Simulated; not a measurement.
# C6H14Cl2O2Ti: one molecule under many settings

How do the results and run time of C6H14Cl2O2Ti respond when the settings are drawn wide?

Computed with an electronic-structure code, Gaussian basis. Level: the settings change from run to run.

## 1. The relaxed structure

The geometry comes from an earlier relaxation with PBE0-D4 in a triple-zeta def2 set; it is a stationary point, not always the lowest conformer.

SMILES `CC(C)[O][Ti]([Cl])([Cl])[O]C(C)C`, 25 atoms, charge 0, spin multiplicity 1.

Atoms are counted from 1 here; the program's logs count them from 0.

Bond lengths: C1–C2 1.514 Å, C1–H12 1.091 Å, C1–H13 1.092 Å, C1–H14 1.092 Å, C2–C3 1.514 Å, C2–O4 1.413 Å, C2–H15 1.098 Å, C3–H16 1.092 Å, C3–H17 1.091 Å, C3–H18 1.092 Å, O4–Ti5 1.749 Å, Ti5–Cl6 2.218 Å, Ti5–Cl7 2.218 Å, Ti5–O8 1.737 Å, O8–C9 1.413 Å, C9–C10 1.514 Å, C9–C11 1.514 Å, C9–H19 1.097 Å and more. Angles: C2–C1–H12 110.8°, C2–C1–H13 110.2°, C2–C1–H14 110.2°, H12–C1–H13 108.6°, H12–C1–H14 108.4°, H13–C1–H14 108.6°, C1–C2–C3 113.0°, C1–C2–O4 108.8°, C1–C2–H15 109.3°, C3–C2–O4 108.7°, C3–C2–H15 109.4°, O4–C2–H15 107.5°, C2–C3–H16 110.2°, C2–C3–H17 110.7°, C2–C3–H18 110.2°, H16–C3–H17 108.6°, H16–C3–H18 108.6°, H17–C3–H18 108.5° and more.

## 2. B3LYP5/def2-mTZVP

Options: charge +1, multiplicity 2, density fitting with def2-universal-jkfit.

The input, in.yaml:

```yaml
crystal:
  periodic: [false, false, false]
  atoms:
    - {symbol: C, position_ang: [-0.717691, -1.740714, 2.801275]}
    - {symbol: C, position_ang: [-1.396564, -1.221173, 1.551401]}
    - {symbol: C, position_ang: [-2.902985, -1.367856, 1.592609]}
    - {symbol: O, position_ang: [-1.078169, 0.146880, 1.395947]}
    - {symbol: Ti, position_ang: [-0.263164, 1.390189, 0.474617]}
    - {symbol: Cl, position_ang: [1.348480, 2.301920, 1.695398]}
    - {symbol: Cl, position_ang: [-1.717081, 2.921160, -0.205496]}
    - {symbol: O, position_ang: [0.472755, 0.661723, -0.919583]}
    - {symbol: C, position_ang: [1.283060, 0.488892, -2.063930]}
    - {symbol: C, position_ang: [1.178231, 1.719227, -2.939733]}
    - {symbol: C, position_ang: [2.700552, 0.192209, -1.622747]}
    - {symbol: H, position_ang: [0.362801, -1.599892, 2.741369]}
    - {symbol: H, position_ang: [-0.922979, -2.806132, 2.927152]}
    - {symbol: H, position_ang: [-1.087083, -1.208617, 3.680692]}
    - {symbol: H, position_ang: [-1.002818, -1.753842, 0.675306]}
    - {symbol: H, position_ang: [-3.177243, -2.421622, 1.678734]}
    - {symbol: H, position_ang: [-3.355338, -0.964119, 0.685436]}
    - {symbol: H, position_ang: [-3.311235, -0.830441, 2.451372]}
    - {symbol: H, position_ang: [0.876752, -0.377365, -2.600520]}
    - {symbol: H, position_ang: [1.585935, 2.589918, -2.420347]}
    - {symbol: H, position_ang: [1.740711, 1.572413, -3.864317]}
    - {symbol: H, position_ang: [0.137409, 1.924641, -3.194080]}
    - {symbol: H, position_ang: [2.730966, -0.694978, -0.988139]}
    - {symbol: H, position_ang: [3.104818, 1.035735, -1.058557]}
    - {symbol: H, position_ang: [3.336479, 0.017542, -2.493357]}
basis:
  gaussian: {orbitals: def2-mTZVP, fitting: {mean_field: def2-universal-jkfit}}
total_charge: 1
magnetization: {spin_polarized: true, initial_magnetization: 1}
hamiltonian: {xc: {name: B3LYP5}}
output: {forces: true}
```

Run with:

```bash
$ dft run in.yaml --threads 11 --pin off --events-out ev --progress --plain --max-ram 174080MiB --backend cuda --devices 0, --max-vram 75GiB
```

The log of the run (excerpt; [...] marks lines left out):

```text
Functional definition: B3LYP5
  name "B3LYP5"
  cite "Stephens, Devlin, Chabalowski & Frisch, J. Phys. Chem. 98, 11623 (1994) doi:10.1021/j100096a001"
  cite "Becke, Phys. Rev. A 38, 3098 (1988) doi:10.1103/PhysRevA.38.3098"
  cite "Lee, Yang & Parr, Phys. Rev. B 37, 785 (1988) doi:10.1103/PhysRevB.37.785"
  cite "Vosko, Wilk & Nusair, Can. J. Phys. 58, 1200 (1980) doi:10.1139/p80-159"
[...]
1376 factors; integrals over basis functions are off by at most 8.7e-1 eV
[...]
mean field -58695.67508329 eV, -2157.0262739532 hartree, gradient 7.8e-6 eV, S^2 0.763763; 10 other end points of the search recorded, 0 dependent functions left out
[...]
reference -58695.67552128 eV, -2157.0262900494 hartree; 61, 60 occupied and 220, 221 virtual orbitals, 1376 factors
Total energy: -58695.67552128 eV, -2157.0262900494 hartree
Atom 0 at    -0.717691    -1.740714     2.801275 Å, force     0.384234    -0.009388     0.940324 eV/Å
Atom 1 at    -1.396564    -1.221173     1.551401 Å, force     0.093028    -0.498220    -1.055031 eV/Å
Atom 2 at    -2.902985    -1.367856     1.592609 Å, force    -0.664712     0.209482     0.279756 eV/Å
Atom 3 at    -1.078169     0.146880     1.395947 Å, force    -0.761798    -0.994844     0.904544 eV/Å
Atom 4 at    -0.263164     1.390189     0.474617 Å, force     0.541590     1.416767    -0.530886 eV/Å
Atom 5 at     1.348480     2.301920     1.695398 Å, force     0.156952     0.022194     0.167442 eV/Å
[...]
Atom 9 at     1.178231     1.719227    -2.939733 Å, force     0.008547     0.160214    -0.053321 eV/Å
Atom 10 at     2.700552     0.192209    -1.622747 Å, force     0.545814    -0.290303     0.338737 eV/Å
Atom 11 at     0.362801    -1.599892     2.741369 Å, force    -0.033971    -0.015184    -0.043399 eV/Å
Atom 12 at    -0.922979    -2.806132     2.927152 Å, force    -0.084665     0.068659    -0.144729 eV/Å
Atom 13 at    -1.087083    -1.208617     3.680692 Å, force     0.025219    -0.070687    -0.013013 eV/Å
Atom 14 at    -1.002818    -1.753842     0.675306 Å, force     0.079628     0.099900     0.090584 eV/Å
Atom 15 at    -3.177243    -2.421622     1.678734 Å, force     0.139639     0.023189     0.014151 eV/Å
Atom 16 at    -3.355338    -0.964119     0.685436 Å, force     0.049566    -0.009158    -0.002644 eV/Å
Atom 17 at    -3.311235    -0.830441     2.451372 Å, force    -0.077118    -0.069844    -0.042795 eV/Å
Atom 18 at     0.876752    -0.377365    -2.600520 Å, force     0.024480    -0.111930     0.113034 eV/Å
Atom 19 at     1.585935     2.589918    -2.420347 Å, force     0.016822     0.029423    -0.079484 eV/Å
Atom 20 at     1.740711     1.572413    -3.864317 Å, force    -0.041132     0.012744     0.059992 eV/Å
Atom 21 at     0.137409     1.924641    -3.194080 Å, force    -0.001659     0.010453    -0.052439 eV/Å
Atom 22 at     2.730966    -0.694978    -0.988139 Å, force     0.047680     0.003498    -0.047678 eV/Å
Atom 23 at     3.104818     1.035735    -1.058557 Å, force    -0.010067     0.005365    -0.050765 eV/Å
Atom 24 at     3.336479     0.017542    -2.493357 Å, force    -0.106210     0.005275     0.021468 eV/Å
Dipole moment:     0.026005    -0.836288    -0.157857 e Å
```

Wall time 12 s (1 × H100 with 11 threads of AMD EPYC 7R13, shared host).

Largest force 1.607 eV/Å, ⟨S²⟩ 0.764.

## 3. wPBEh/pcseg-2

This run has high accuracy, the search for lower states set to light.

Changes to in.yaml since step 2:

```diff
@@ -29,6 +29,6 @@
 basis:
-  gaussian: {orbitals: def2-mTZVP, fitting: {mean_field: def2-universal-jkfit}}
-total_charge: 1
-magnetization: {spin_polarized: true, initial_magnetization: 1}
-hamiltonian: {xc: {name: B3LYP5}}
+  gaussian: {orbitals: pcseg-2}
+hamiltonian: {xc: {name: wPBEh}}
+accuracy: high
+scf: {lower_state_search: light}
 output: {forces: true}
```

Launched as before.

The log of the run:

```text
Functional definition: wPBEh
  name "wPBEh"
  cite "Heyd, Scuseria & Ernzerhof, J. Chem. Phys. 118, 8207 (2003) doi:10.1063/1.1564060"
  cite "Krukau, Vydrov, Izmaylov & Scuseria, J. Chem. Phys. 125, 224106 (2006) doi:10.1063/1.2404663"
  cite "Heyd & Scuseria, J. Chem. Phys. 120, 7274 (2004) doi:10.1063/1.1668634"
  cite "Ernzerhof & Perdew, J. Chem. Phys. 109, 3313 (1998) doi:10.1063/1.476928"
  cite "Perdew, Burke & Ernzerhof, Phys. Rev. Lett. 77, 3865 (1996) doi:10.1103/PhysRevLett.77.3865"
  parent pbe
  parameter a = 0.25
  parameter omega = 0.11/bohr
  exchange = wpbe_x - a*pbe_x_sr(omega) + a*exact_x_sr(omega)
  correlation = pbe_c
10557 factors; integrals over basis functions are off by at most 1.0e-7 eV
191 factors; integrals over basis functions are off by at most 2.5e-9 eV
mean field evaluation 1: about -58668.5316 eV, gradient 1.1e2 eV
mean field evaluation 2: about -58322.8533 eV, gradient 4.8e2 eV
mean field evaluation 4: about -58685.7983 eV, gradient 7.0e1 eV
mean field evaluation 8: about -58694.4949 eV, gradient 1.8e0 eV
mean field evaluation 16: about -58694.8797 eV, gradient 2.2e-3 eV
mean field -58694.87972954 eV, -2156.9970452421 hartree, gradient 6.9e-8 eV, S^2 0.000000; 0 other end points of the search recorded, 0 dependent functions left out
the calculation of the forces begins
reference -58694.87973675 eV, -2156.9970455072 hartree; 61, 61 occupied and 499, 499 virtual orbitals, 10557 factors
Total energy: -58694.87973675 eV, -2156.9970455072 hartree
Atom 0 at    -0.717691    -1.740714     2.801275 Å, force     0.021574    -0.032627     0.044848 eV/Å
Atom 1 at    -1.396564    -1.221173     1.551401 Å, force    -0.003471    -0.046628    -0.013772 eV/Å
Atom 2 at    -2.902985    -1.367856     1.592609 Å, force    -0.055720    -0.017659     0.001029 eV/Å
Atom 3 at    -1.078169     0.146880     1.395947 Å, force    -0.052002    -0.087362     0.054131 eV/Å
Atom 4 at    -0.263164     1.390189     0.474617 Å, force    -0.015820     0.134739     0.055809 eV/Å
Atom 5 at     1.348480     2.301920     1.695398 Å, force     0.046711     0.045959     0.052879 eV/Å
Atom 6 at    -1.717081     2.921160    -0.205496 Å, force    -0.051440     0.059457    -0.011937 eV/Å
Atom 7 at     0.472755     0.661723    -0.919583 Å, force     0.059225    -0.048099    -0.110887 eV/Å
Atom 8 at     1.283060     0.488892    -2.063930 Å, force    -0.008124    -0.058060    -0.052752 eV/Å
Atom 9 at     1.178231     1.719227    -2.939733 Å, force     0.001718     0.035230    -0.048231 eV/Å
Atom 10 at     2.700552     0.192209    -1.622747 Å, force     0.058143    -0.018150    -0.000975 eV/Å
Atom 11 at     0.362801    -1.599892     2.741369 Å, force    -0.039304    -0.012220     0.011241 eV/Å
Atom 12 at    -0.922979    -2.806132     2.927152 Å, force     0.009538     0.038160    -0.000875 eV/Å
Atom 13 at    -1.087083    -1.208617     3.680692 Å, force     0.014879    -0.023609    -0.029106 eV/Å
Atom 14 at    -1.002818    -1.753842     0.675306 Å, force    -0.019473     0.019354     0.039884 eV/Å
Atom 15 at    -3.177243    -2.421622     1.678734 Å, force     0.005416     0.038242    -0.003167 eV/Å
Atom 16 at    -3.355338    -0.964119     0.685436 Å, force     0.007737    -0.019564     0.035842 eV/Å
Atom 17 at    -3.311235    -0.830441     2.451372 Å, force     0.010149    -0.022725    -0.031725 eV/Å
Atom 18 at     0.876752    -0.377365    -2.600520 Å, force     0.020834     0.036598     0.017998 eV/Å
Atom 19 at     1.585935     2.589918    -2.420347 Å, force    -0.011194    -0.029158    -0.025715 eV/Å
Atom 20 at     1.740711     1.572413    -3.864317 Å, force    -0.020067     0.009345     0.031472 eV/Å
Atom 21 at     0.137409     1.924641    -3.194080 Å, force     0.040538    -0.004029     0.000273 eV/Å
Atom 22 at     2.730966    -0.694978    -0.988139 Å, force     0.007549     0.030585    -0.026522 eV/Å
Atom 23 at     3.104818     1.035735    -1.058557 Å, force    -0.006945    -0.034158    -0.023986 eV/Å
Atom 24 at     3.336479     0.017542    -2.493357 Å, force    -0.020449     0.006380     0.034245 eV/Å
Dipole moment:     0.126628    -0.882937    -0.383340 e Å
```

Run time: 16 s. Hardware: 1 × H100 with 11 threads of AMD EPYC 7R13, shared host; peak host memory 2.8 GiB.

Largest force 0.147 eV/Å, dipole 4.66 D.

## 4. PBE0-DH/aug-pcseg-2

This run has the search for lower states set to full.

Changes to in.yaml since step 3:

```diff
@@ -29,6 +29,4 @@
 basis:
-  gaussian: {orbitals: pcseg-2}
-hamiltonian: {xc: {name: wPBEh}}
-accuracy: high
-scf: {lower_state_search: light}
-output: {forces: true}
+  gaussian: {orbitals: aug-pcseg-2}
+hamiltonian: {xc: {name: PBE0-DH}}
+scf: {lower_state_search: full}
```

The command is unchanged.

The log of the run (excerpt; [...] marks lines left out):

```text
Functional definition: PBE0-DH
  name "PBE0-DH"
  cite "Brémond & Adamo, J. Chem. Phys. 135, 024106 (2011) doi:10.1063/1.3604569"
  cite "Perdew, Burke & Ernzerhof, Phys. Rev. Lett. 77, 3865 (1996) doi:10.1103/PhysRevLett.77.3865"
[...]
5347 factors; integrals over basis functions are off by at most 1.1e-3 eV
[...]
mean field -58680.70636303 eV, -2156.4761836300 hartree, gradient 2.5e-6 eV, S^2 0.000000; 3 other end points of the search recorded, 0 dependent functions left out
23 core orbitals not correlated: weight in the atoms' cores, before any rotation towards them, 1.000 or more for the frozen orbitals, at most 0.000 for the correlated occupied ones
reference -58680.70641640 eV, -2156.4761855911 hartree; 38, 38 occupied and 810, 810 virtual orbitals, 5347 factors
second order -80.25360256 eV of doubles, -0.00000000 eV of singles
Total energy: -58690.73811672 eV, -2156.8448437782 hartree
```

Run time: 20 s. Hardware: 1 × H100 with 11 threads of AMD EPYC 7R13, shared host; peak host memory 13 GiB.

## 5. wB97X-V/def2-SVP

Options: high accuracy, the search for lower states set to light.

Changes to in.yaml since step 4:

```diff
@@ -29,4 +29,6 @@
 basis:
-  gaussian: {orbitals: aug-pcseg-2}
-hamiltonian: {xc: {name: PBE0-DH}}
-scf: {lower_state_search: full}
+  gaussian: {orbitals: def2-SVP}
+hamiltonian: {xc: {name: wB97X-V}}
+accuracy: high
+scf: {lower_state_search: light}
+output: {forces: true}
```

Run with:

```bash
$ dft run in.yaml --threads 11 --pin off --events-out ev --progress --plain --max-ram 174080MiB --backend cpu
```

The log of the run (excerpt; [...] marks lines left out):

```text
Functional definition: wB97X-V
  name "wB97X-V"
  cite "Mardirossian & Head-Gordon, Phys. Chem. Chem. Phys. 16, 9904 (2014) doi:10.1039/C3CP54374A"
  cite "Becke, J. Chem. Phys. 107, 8554 (1997) doi:10.1063/1.475007"
  cite "Vydrov & Van Voorhis, J. Chem. Phys. 133, 244103 (2010) doi:10.1063/1.3521275"
[...]
      + integral(e_c_pw_opposite_spin*poly(b97_u_opposite, cos0, cos1)) + vv10(b, c)
6133 factors; integrals over basis functions are off by at most 7.7e-8 eV
838 factors; integrals over basis functions are off by at most 2.5e-9 eV
[...]
mean field -58683.92135194 eV, -2156.5943322931 hartree, gradient 4.0e-8 eV, S^2 0.000000; 0 other end points of the search recorded, 0 dependent functions left out
[...]
reference -58683.92135150 eV, -2156.5943322772 hartree; 61, 61 occupied and 188, 188 virtual orbitals, 6133 factors
Total energy: -58683.92135150 eV, -2156.5943322772 hartree
[...]
Atom 15 at    -3.177243    -2.421622     1.678734 Å, force    -0.102730    -0.328802     0.023658 eV/Å
Atom 16 at    -3.355338    -0.964119     0.685436 Å, force    -0.146106     0.142943    -0.296820 eV/Å
Atom 17 at    -3.311235    -0.830441     2.451372 Å, force    -0.130593     0.181642     0.271782 eV/Å
Atom 18 at     0.876752    -0.377365    -2.600520 Å, force    -0.116174    -0.247833    -0.155100 eV/Å
Atom 19 at     1.585935     2.589918    -2.420347 Å, force     0.127762     0.290389     0.176060 eV/Å
Atom 20 at     1.740711     1.572413    -3.864317 Å, force     0.172525    -0.030264    -0.298338 eV/Å
Atom 21 at     0.137409     1.924641    -3.194080 Å, force    -0.351369     0.074824    -0.070312 eV/Å
Atom 22 at     2.730966    -0.694978    -0.988139 Å, force     0.008865    -0.288437     0.215004 eV/Å
Atom 23 at     3.104818     1.035735    -1.058557 Å, force     0.116593     0.274345     0.206693 eV/Å
Atom 24 at     3.336479     0.017542    -2.493357 Å, force     0.212842    -0.060785    -0.263405 eV/Å
Dipole moment:     0.126574    -0.880532    -0.383079 e Å
```

Run time: 48 s. Hardware: 11 threads of AMD EPYC 7R13, shared host; peak memory 3.5 GiB.

Largest force 0.818 eV/Å, dipole 4.65 D.

## 6. HSE06/6-31G*

Set apart from the defaults: multiplicity 3, a grid of angular degree 47.

Changes to in.yaml since step 5:

```diff
@@ -29,6 +29,5 @@
 basis:
-  gaussian: {orbitals: def2-SVP}
-hamiltonian: {xc: {name: wB97X-V}}
-accuracy: high
-scf: {lower_state_search: light}
+  gaussian: {orbitals: "6-31G*", final_grid: {core_spheres: 20, valence_spheres: 16, degree: 47}}
+magnetization: {spin_polarized: true, initial_magnetization: 2}
+hamiltonian: {xc: {name: HSE06}}
 output: {forces: true}
```

Same command.

The log of the run:

```text
Functional definition: HSE06
  name "HSE06"
  cite "Heyd, Scuseria & Ernzerhof, J. Chem. Phys. 118, 8207 (2003) doi:10.1063/1.1564060"
  cite "Krukau, Vydrov, Izmaylov & Scuseria, J. Chem. Phys. 125, 224106 (2006) doi:10.1063/1.2404663"
  cite "Heyd & Scuseria, J. Chem. Phys. 120, 7274 (2004) doi:10.1063/1.1668634"
  cite "Ernzerhof & Perdew, J. Chem. Phys. 109, 3313 (1998) doi:10.1063/1.476928"
  cite "Perdew, Burke & Ernzerhof, Phys. Rev. Lett. 77, 3865 (1996) doi:10.1103/PhysRevLett.77.3865"
  parent pbe
  parameter a = 0.25
  parameter omega = 0.11/bohr
  # The whole range is PBE's own exchange, as in plane waves. The composition of these papers is wPBEh.
  exchange = pbe_x - a*pbe_x_sr(omega) + a*exact_x_sr(omega)
  correlation = pbe_c
2263 factors; integrals over basis functions are off by at most 8.1e-4 eV
209 factors; integrals over basis functions are off by at most 2.8e-7 eV
mean field evaluation 1: about -58660.8031 eV, gradient 6.3e1 eV
mean field evaluation 2: about -58572.4871 eV, gradient 1.6e2 eV
mean field evaluation 4: about -58677.1642 eV, gradient 1.4e1 eV
mean field evaluation 8: about -58677.9514 eV, gradient 1.2e0 eV
mean field evaluation 16: about -58678.5461 eV, gradient 8.3e-2 eV
mean field evaluation 32: about -58678.5610 eV, gradient 1.2e-2 eV
mean field evaluation 64: about -58678.5197 eV, gradient 2.7e-1 eV
mean field evaluation 96: about -58678.5494 eV, gradient 4.1e-3 eV
mean field -58678.56102957 eV, -2156.3973440794 hartree, gradient 5.7e-6 eV, S^2 2.006638; 10 other end points of the search recorded, 0 dependent functions left out
the calculation of the forces begins
reference -58678.56110502 eV, -2156.3973468521 hartree; 62, 60 occupied and 160, 162 virtual orbitals, 2263 factors
Total energy: -58678.56110502 eV, -2156.3973468521 hartree
Atom 0 at    -0.717691    -1.740714     2.801275 Å, force    -0.032404    -0.126165     0.001075 eV/Å
Atom 1 at    -1.396564    -1.221173     1.551401 Å, force     0.296033     0.700083     0.365572 eV/Å
Atom 2 at    -2.902985    -1.367856     1.592609 Å, force    -0.271348    -0.076389    -0.086849 eV/Å
Atom 3 at    -1.078169     0.146880     1.395947 Å, force    -1.169348    -2.156751     1.227922 eV/Å
Atom 4 at    -0.263164     1.390189     0.474617 Å, force    -0.622611     0.821158     0.722860 eV/Å
Atom 5 at     1.348480     2.301920     1.695398 Å, force     1.277649     0.814814     0.855401 eV/Å
Atom 6 at    -1.717081     2.921160    -0.205496 Å, force    -1.019252     1.279094    -0.457884 eV/Å
Atom 7 at     0.472755     0.661723    -0.919583 Å, force     1.729031    -1.559247    -2.866779 eV/Å
Atom 8 at     1.283060     0.488892    -2.063930 Å, force    -0.424177     0.794406     0.586277 eV/Å
Atom 9 at     1.178231     1.719227    -2.939733 Å, force     0.046680    -0.068951    -0.200652 eV/Å
Atom 10 at     2.700552     0.192209    -1.622747 Å, force     0.210826    -0.236014     0.011068 eV/Å
Atom 11 at     0.362801    -1.599892     2.741369 Å, force     0.102421     0.025174    -0.002831 eV/Å
Atom 12 at    -0.922979    -2.806132     2.927152 Å, force    -0.001989    -0.121815     0.053213 eV/Å
Atom 13 at    -1.087083    -1.208617     3.680692 Å, force    -0.028011     0.045889     0.080667 eV/Å
Atom 14 at    -1.002818    -1.753842     0.675306 Å, force    -0.009592    -0.025698    -0.191186 eV/Å
Atom 15 at    -3.177243    -2.421622     1.678734 Å, force    -0.021102    -0.106442     0.009186 eV/Å
Atom 16 at    -3.355338    -0.964119     0.685436 Å, force    -0.046670     0.044399    -0.080957 eV/Å
Atom 17 at    -3.311235    -0.830441     2.451372 Å, force    -0.006586     0.051362     0.073202 eV/Å
Atom 18 at     0.876752    -0.377365    -2.600520 Å, force    -0.061040    -0.238910    -0.045814 eV/Å
Atom 19 at     1.585935     2.589918    -2.420347 Å, force     0.037468     0.072875     0.055048 eV/Å
Atom 20 at     1.740711     1.572413    -3.864317 Å, force     0.050631     0.043888    -0.127522 eV/Å
Atom 21 at     0.137409     1.924641    -3.194080 Å, force    -0.104214     0.030769    -0.021866 eV/Å
Atom 22 at     2.730966    -0.694978    -0.988139 Å, force     0.018853    -0.080363     0.070969 eV/Å
Atom 23 at     3.104818     1.035735    -1.058557 Å, force    -0.016511     0.098069     0.055276 eV/Å
Atom 24 at     3.336479     0.017542    -2.493357 Å, force     0.065262    -0.025235    -0.085396 eV/Å
Dipole moment:     0.146101    -1.045549    -0.458989 e Å
```

Wall time 64 s (11 threads of AMD EPYC 7R13, shared host).

Largest force 3.693 eV/Å, dipole 5.53 D, ⟨S²⟩ 2.007.

(Part 1 of 2 ends here.)
